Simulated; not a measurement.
Runs of the program on AlSn. Symmetry: P-6m2, No. 187, hexagonal system. Conventional cell: a = 4.198 Å, b = 4.198 Å, c = 3.307 Å, α = 90.00°, β = 90.00°, γ = 120.00°. Sn (site symmetry -6m2) is surrounded by 6 Al at 2.93 Å and 2 Sn at 3.31 Å. Al (site symmetry -6m2) has 6 Sn at 2.93 Å and 2 Al at 3.31 Å as nearest neighbours. The cell comes from a database or a generator and needn't be the stable form of this composition.

```csv
task,level,spin,cell,k mesh,smearing,atoms under strain,points for each segment of the path,gap on the mesh (eV),pressure (GPa),relaxed volume (Å³/atom)
phonons,PBE,off,as given,5 × 5 × 6,fermi-dirac 0.05 eV,-,-,none,-,-
phonons,LDA,off,as given,5 × 5 × 6,fermi-dirac 0.05 eV,-,-,none,-,-
single point,PBE,off,as given,7 × 7 × 8,gaussian 0.028 eV,-,-,none,0.3,-
relaxation of cell and atoms,RPBE+D3(BJ),off,relaxed,7 × 7 × 8,fermi-dirac 0.05 eV,-,-,none,0.0,20.31
elastic constants,LDA,off,as given,5 × 5 × 6,fermi-dirac 0.05 eV,clamped,-,none,-3.3,-
single point,PBE,off,as given,7 × 7 × 8,gaussian 0.027 eV,-,-,none,0.3,-
single point,PBE,off,as given,7 × 7 × 8,gaussian 0.011 eV,-,-,none,0.3,-
band structure,LDA,off,as given,7 × 7 × 8,fermi-dirac 0.05 eV,-,14,none,(a),-
relaxation of cell and atoms,PBEsol+D4,off,relaxed,7 × 7 × 8,fermi-dirac 0.05 eV,-,-,none,0.0,23.80
band structure,PBE,"SOC, no magnetisation",as given,5 × 5 × 6,fermi-dirac 0.05 eV,-,14,none,0.0,-
relaxation of cell and atoms,BLYP+D4,off,relaxed,7 × 7 × 8,fermi-dirac 0.05 eV,-,-,none,0.0,(b)
relaxation of cell and atoms,RPBE+D4,off,relaxed,7 × 7 × 8,fermi-dirac 0.05 eV,-,-,none,0.0,24.03
```

Alike in all rows: potentials or basis built-in PAW; cutoff (eV) 420.

Fill in the values left out.

(a) -3.0; (b) 25.00.

Caveats: the PAW data sets come from PBE, with cores solved anew for the run's functional, which leaves a small shift of forces and pressure (some runs); the plane-wave basis is chosen anew once the cell has moved, so the energies of steps on either side of that aren't comparable (some runs); pairwise dispersion overbinds metals, which lowers pressure and volume (some runs); the volume moved by over 15 % (some runs); the cell is more than 3 GPa from zero pressure, which shifts response properties (some runs); elastic constants of metals need much finer meshes, so these are rough (some runs); spin-orbit coupling is left out, which moves the levels of the heavy elements (some runs).

A k mesh can miss the band edges, and rows without SOC leave out spin-orbit coupling on Sn.

A gap of «none» marks a metal or a gap under the smearing width.

Timing: 12 timed runs behind this needed 1.7 to 13 s of wall time each (median 7 s), on 2 threads of Arm Neoverse V1 or Arm Neoverse V2. Of these: PBE single point (3 runs), 1.7 to 2.4 s each; LDA band structure, 6 s; RPBE+D4 cell relaxation, 7 s; LDA elastic-constant run, 7.7 s; PBEsol+D4 cell relaxation, 8.2 s; PBE band structure with spin-orbit coupling, 13 s. Launch command: `dft run input.yaml --threads 2 --pin off --max-ram 5632MiB --backend cpu --events-out ev --progress --plain --runs-dir out`. The times give a sense of scale, and aren't a controlled comparison. The hosts were shared, and the program was a development build.
